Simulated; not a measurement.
# TiOs: an energy map of one atom

The task, for TiOs: map the energy of atom 2 (Os) over a plane.

Method: DFT PBEsol, scalar-relativistic, plane waves, PAW.

## 1. The structure to begin with

It takes space group Pm-3m (No. 221, cubic). Conventional cell: a = 3.080 Å, b = 3.080 Å, c = 3.080 Å, α = 90.00°, β = 90.00°, γ = 90.00°. Around Ti (site symmetry m-3m) lie 8 Os at 2.67 Å. Os (site symmetry m-3m) has 8 Ti at 2.67 Å in its first shell of neighbours.

Structure file:

```
CELL_PARAMETERS angstrom
3.08000 0.00000 0.00000
0.00000 3.08000 0.00000
0.00000 0.00000 3.08000
ATOMIC_POSITIONS crystal
Ti 0.50000 0.50000 0.50000
Os 0.00000 0.00000 0.00000
```

The cell is taken as given, not relaxed at this level.

## 2. Zero of energy

The reference gives a free energy of -13726.3611 eV, pressure -4.57 GPa, largest force 0.000 eV/Å and gap on the mesh none (metal). It was computed beforehand with the settings of the runs below.

## 3. Setting up an energy map of one atom

Atom 2 (Os) is moved by p along (1.000, 0.000, 0.000) and q along (0.000, 1.000, 0.000) (Å), all else fixed; its images in the other cells move with it. Points alike by symmetry are run once.

## 4. At p = -0.200, q = -0.200

input.yaml

```yaml
crystal:
  lattice:
    - [3.08, 0.0, 0.0]
    - [0.0, 3.08, 0.0]
    - [0.0, 0.0, 3.08]
  atoms:
    - { symbol: Ti, position: [0.5, 0.5, 0.5] }
    - { symbol: Os, position: [-0.0649350649, -0.0649350649, 0.0] }
basis:
  ecutwfc: 420
kpoints:
  mp_grid: { grid: [16, 16, 16] }
hamiltonian:
  xc: pbesol
scf:
  occupations: { method: gaussian, width: 0.15 }
output:
  forces: true
  stress: true
  eigenvalues: true
```

Command:

```console
$ dft run input.yaml --threads 1 --pin off --max-ram 2560MiB --backend cpu --events-out ev --progress --plain --runs-dir out
```

The program printed, cut to the lines that bear on the results:

```text
Warning: RAYON_NUM_THREADS=1 ignored (pool sized by the plan → 1); use --threads N
[...]
Pseudopotentials: kind: paw
Pseudopotential: Ti, paw, valence charge 12, recommended cutoff 420 eV (normal), Ti.paw
Pseudopotential: Os, paw, valence charge 16, recommended cutoff 420 eV (normal), Os.paw
Functional definition: PBEsol
[...]
Crystal: 2 atoms, lattice volume = 29.218 Å³
Basis set: ecut = 420 eV, 587 PW (Γ), exchange–correlation on 48×48×48 points (8 copies of the dense FFT grid, shifted against one another)
Bands: 18, of which v1, the nominal top of the filled ones, is band 14 counted from 1 (13 counted from 0)
Symmetry: 4 space group operations
Space group: Amm2 (ITA 38), of the structure as read, at distance tolerance 3.1e-5 Å
k-points: 657 of 4096 (time reversal used)
[...]
SCF iter   1: F=—  HF=-13726.066586 eV  |F-HF|=—  |Δ(HF+E_count)|=         —  Δρ=7.37e-3  dr2=1.49e-2  ethr=1.77e-3  ⟨swp⟩=4.3  Hψ=45115  notcnv=0
[...]
SCF iter   6: F=-13726.063860 eV  HF=-13726.063860 eV  |F-HF|=2.39e-8  |Δ(HF+E_count)|=   1.16e-7  Δρ=1.03e-5  dr2=3.52e-8  ethr=3.57e-10  ⟨swp⟩=5.0  Hψ=47288  notcnv=0
[...]
SCF converged after 6 iterations
Free energy (F): -13726.063860 eV
[...]
E sigma→0 (E₀):  -13726.061543 eV
Entropy (-TS):   -0.004634 eV (-2.317 meV/atom)
Fermi energy:    20.354368 eV
[...]
--- Forces (eV/Å), atoms counted from 1 ---
  atom   1  Ti    -1.55455520    -1.55455520     0.00000000
  atom   2  Os     1.55460841     1.55460841     0.00000000
[...]
--- Stress (GPa, compression-positive) ---
        1.749774       3.130734       0.000000
        3.130734       1.749774       0.000000
        0.000000       0.000000       3.582212
  P = ⅓ Tr σ = 2.3606 GPa (23.606 kbar)
--- Band table (eV; the first three rows and the last of 657) ---
  k-point 0: bands = ["-65.7251", "-36.4571", "-25.1231", "-25.1208", "-25.0757", "-12.7327", "-12.7251", "-12.7094", "11.6982", "14.7811", "14.9826", "18.5434", "19.0273", "19.0440", "21.5811", "22.0879", "23.5030", "23.5692"]
[...]
```

It took 30 s on 1 thread of Arm Neoverse V1, shared host; peak memory 0.62 GiB.

## 5. Point p = -0.200, q = 0.000

input.yaml, as its differences from that of step 4:

```diff
@@ -7,3 +7,3 @@
     - { symbol: Ti, position: [0.5, 0.5, 0.5] }
-    - { symbol: Os, position: [-0.0649350649, -0.0649350649, 0.0] }
+    - { symbol: Os, position: [-0.0649350649, 0.0, 0.0] }
 basis:
```

Command:

```console
$ dft run input.yaml --threads 1 --pin off --max-ram 2560MiB --backend cpu --events-out ev --progress --plain --runs-dir out
```

The program printed, cut to the lines that bear on the results:

```text
[...]
SCF converged after 6 iterations
Free energy (F): -13726.216635 eV
[...]
E sigma→0 (E₀):  -13726.214103 eV
Entropy (-TS):   -0.005063 eV (-2.531 meV/atom)
Fermi energy:    20.250403 eV
[...]
--- Forces (eV/Å), atoms counted from 1 ---
  atom   1  Ti    -1.46912361    -0.00000000     0.00000000
  atom   2  Os     1.46923531     0.00000000     0.00000000
[...]
--- Stress (GPa, compression-positive) ---
       -2.222353       0.000000       0.000000
       -0.000000      -0.666506       0.000000
        0.000000       0.000000      -0.666506
  P = ⅓ Tr σ = -1.1851 GPa (-11.851 kbar)
--- Band table (eV; the first three rows and the last of 405) ---
  k-point 0: bands = ["-65.7262", "-36.4934", "-25.1033", "-25.1033", "-25.0868", "-12.7663", "-12.7447", "-12.7447", "11.6738", "14.7913", "14.9909", "18.6926", "18.9612", "18.9612", "21.6843", "22.1775", "23.7091", "23.7091"]
[...]
```

It took 18 s on 1 thread of Arm Neoverse V1, shared host; peak memory 0.5 GiB.

## 6. Point p = -0.200, q = -0.100

input.yaml, as its differences from that of step 5:

```diff
@@ -7,3 +7,3 @@
     - { symbol: Ti, position: [0.5, 0.5, 0.5] }
-    - { symbol: Os, position: [-0.0649350649, 0.0, 0.0] }
+    - { symbol: Os, position: [-0.0649350649, -0.0324675325, 0.0] }
 basis:
```

Command:

```console
$ dft run input.yaml --threads 1 --pin off --max-ram 2560MiB --backend cpu --events-out ev --progress --plain --runs-dir out
```

The program printed, cut to the lines that bear on the results:

```text
Warning: RAYON_NUM_THREADS=1 ignored (pool sized by the plan → 1); use --threads N
[...]
[... 4 set-up lines as earlier in the session ...]
[...]
Crystal: 2 atoms, lattice volume = 29.218 Å³
Basis set: ecut = 420 eV, 587 PW (Γ), exchange–correlation on 48×48×48 points (8 copies of the dense FFT grid, shifted against one another)
Bands: 18, of which v1, the nominal top of the filled ones, is band 14 counted from 1 (13 counted from 0)
Symmetry: 2 space group operations
Space group: Pm (ITA 6), of the structure as read, at distance tolerance 3.1e-5 Å
k-points: 1170 of 4096 (time reversal used)
[...]
SCF iter   1: F=—  HF=-13726.181452 eV  |F-HF|=—  |Δ(HF+E_count)|=         —  Δρ=7.31e-3  dr2=1.57e-2  ethr=1.77e-3  ⟨swp⟩=4.3  Hψ=79894  notcnv=0
[...]
SCF iter   6: F=-13726.178952 eV  HF=-13726.178952 eV  |F-HF|=2.15e-8  |Δ(HF+E_count)|=   2.65e-8  Δρ=8.57e-6  dr2=2.93e-8  ethr=3.57e-10  ⟨swp⟩=5.0  Hψ=84250  notcnv=0
[...]
SCF converged after 6 iterations
Free energy (F): -13726.178952 eV
[...]
E sigma→0 (E₀):  -13726.176502 eV
Entropy (-TS):   -0.004899 eV (-2.449 meV/atom)
Fermi energy:    20.277464 eV
[...]
--- Forces (eV/Å), atoms counted from 1 ---
  atom   1  Ti    -1.48646039    -0.75722210     0.00000000
  atom   2  Os     1.48654115     0.75729019     0.00000000
[...]
--- Stress (GPa, compression-positive) ---
       -1.261182       1.545255       0.000000
        1.545253      -0.007495       0.000000
        0.000000       0.000000       0.436110
  P = ⅓ Tr σ = -0.2775 GPa (-2.775 kbar)
--- Band table (eV; the first three rows and the last of 1170) ---
  k-point 0: bands = ["-65.7262", "-36.4848", "-25.1099", "-25.1079", "-25.0829", "-12.7576", "-12.7414", "-12.7360", "11.6800", "14.7984", "14.9786", "18.6559", "18.9774", "18.9805", "21.6815", "22.1268", "23.6510", "23.6732"]
[...]
```

It took 55 s on 1 thread of Arm Neoverse V1, shared host; peak memory 0.88 GiB.

## 7. Point p = -0.100, q = 0.000

input.yaml, as its differences from that of step 6:

```diff
@@ -7,3 +7,3 @@
     - { symbol: Ti, position: [0.5, 0.5, 0.5] }
-    - { symbol: Os, position: [-0.0649350649, -0.0324675325, 0.0] }
+    - { symbol: Os, position: [-0.0324675325, 0.0, 0.0] }
 basis:
```

Command:

```console
$ dft run input.yaml --threads 1 --pin off --max-ram 2560MiB --backend cpu --events-out ev --progress --plain --runs-dir out
```

The program printed, cut to the lines that bear on the results:

```text
Warning: RAYON_NUM_THREADS=1 ignored (pool sized by the plan → 1); use --threads N
[...]
[... 4 set-up lines as earlier in the session ...]
[...]
Crystal: 2 atoms, lattice volume = 29.218 Å³
Basis set: ecut = 420 eV, 587 PW (Γ), exchange–correlation on 48×48×48 points (8 copies of the dense FFT grid, shifted against one another)
Bands: 18, of which v1, the nominal top of the filled ones, is band 14 counted from 1 (13 counted from 0)
Symmetry: 8 space group operations
Space group: P4mm (ITA 99), of the structure as read, at distance tolerance 3.1e-5 Å
k-points: 405 of 4096 (time reversal used)
[...]
SCF iter   1: F=—  HF=-13726.327593 eV  |F-HF|=—  |Δ(HF+E_count)|=         —  Δρ=6.93e-3  dr2=1.51e-2  ethr=1.77e-3  ⟨swp⟩=4.2  Hψ=27572  notcnv=0
[...]
SCF iter   6: F=-13726.325669 eV  HF=-13726.325669 eV  |F-HF|=1.17e-8  |Δ(HF+E_count)|=   6.51e-9  Δρ=6.10e-6  dr2=1.55e-8  ethr=3.57e-10  ⟨swp⟩=5.0  Hψ=28980  notcnv=0
[...]
SCF converged after 6 iterations
Free energy (F): -13726.325669 eV
[...]
E sigma→0 (E₀):  -13726.323233 eV
Entropy (-TS):   -0.004873 eV (-2.436 meV/atom)
Fermi energy:    20.206846 eV
[...]
--- Forces (eV/Å), atoms counted from 1 ---
  atom   1  Ti    -0.71349561    -0.00000000     0.00000000
  atom   2  Os     0.71359062     0.00000000     0.00000000
[...]
--- Stress (GPa, compression-positive) ---
       -3.954045       0.000000       0.000000
        0.000000      -3.588598       0.000000
        0.000000       0.000000      -3.588598
  P = ⅓ Tr σ = -3.7104 GPa (-37.104 kbar)
--- Band table (eV; the first three rows and the last of 405) ---
  k-point 0: bands = ["-65.7281", "-36.5154", "-25.0940", "-25.0940", "-25.0904", "-12.7729", "-12.7668", "-12.7668", "11.6557", "14.8704", "14.9202", "18.8218", "18.8889", "18.8889", "21.9508", "22.0796", "23.8471", "23.8471"]
[...]
```

It took 20 s on 1 thread of Arm Neoverse V1, shared host; peak memory 0.5 GiB.

## 8. Point p = -0.100, q = -0.100

input.yaml, as its differences from that of step 7:

```diff
@@ -7,3 +7,3 @@
     - { symbol: Ti, position: [0.5, 0.5, 0.5] }
-    - { symbol: Os, position: [-0.0324675325, 0.0, 0.0] }
+    - { symbol: Os, position: [-0.0324675325, -0.0324675325, 0.0] }
 basis:
```

Command:

```console
$ dft run input.yaml --threads 1 --pin off --max-ram 2560MiB --backend cpu --events-out ev --progress --plain --runs-dir out
```

The program printed, cut to the lines that bear on the results:

```text
[...]
SCF converged after 6 iterations
Free energy (F): -13726.289526 eV
[...]
E sigma→0 (E₀):  -13726.287138 eV
Entropy (-TS):   -0.004776 eV (-2.388 meV/atom)
Fermi energy:    20.221380 eV
[...]
--- Forces (eV/Å), atoms counted from 1 ---
  atom   1  Ti    -0.72720701    -0.72720701     0.00000000
  atom   2  Os     0.72728125     0.72728125     0.00000000
[...]
--- Stress (GPa, compression-positive) ---
       -2.970048       0.797521       0.000000
        0.797521      -2.970048       0.000000
        0.000000       0.000000      -2.578629
  P = ⅓ Tr σ = -2.8396 GPa (-28.396 kbar)
--- Band table (eV; the first three rows and the last of 657) ---
  k-point 0: bands = ["-65.7279", "-36.5073", "-25.0997", "-25.0976", "-25.0875", "-12.7649", "-12.7639", "-12.7587", "11.6618", "14.8684", "14.9184", "18.7812", "18.9105", "18.9108", "21.9204", "22.0497", "23.7923", "23.8030"]
[...]
```

Wall time 33 s (1 thread of Arm Neoverse V1, shared host); peak memory 0.62 GiB.

## 9. All points together

Energy above the undisturbed cell in eV/cell; points alike by symmetry are filled in, and a dash was not computed:

```csv
p \ q,-0.200,-0.100,0.000,0.100,0.200
-0.200,0.297,0.182,0.144,0.182,0.297
-0.100,0.182,0.072,0.035,0.072,0.182
0.000,0.144,0.035,0.000,0.035,0.144
0.100,0.182,0.072,0.035,0.072,0.182
0.200,0.297,0.182,0.144,0.182,0.297
```

Pressure in GPa:

```
 p \ q  -0.200  -0.100  0.000  0.100  0.200
-0.200     2.4    -0.3   -1.2   -0.3    2.4
-0.100    -0.3    -2.8   -3.7   -2.8   -0.3
 0.000    -1.2    -3.7   -4.6   -3.7   -1.2
 0.100    -0.3    -2.8   -3.7   -2.8   -0.3
 0.200     2.4    -0.3   -1.2   -0.3    2.4
```

## 10. Summary of results

| quantity | value |
| --- | --- |
| highest point | 0.297 eV/cell at (p, q) = (-0.200, -0.200) |
| lowest point away from the origin | 0.035 eV/cell at (-0.100, 0.000) |

In words: No computed point lies below the origin. Spin-orbit coupling is left out for Os.
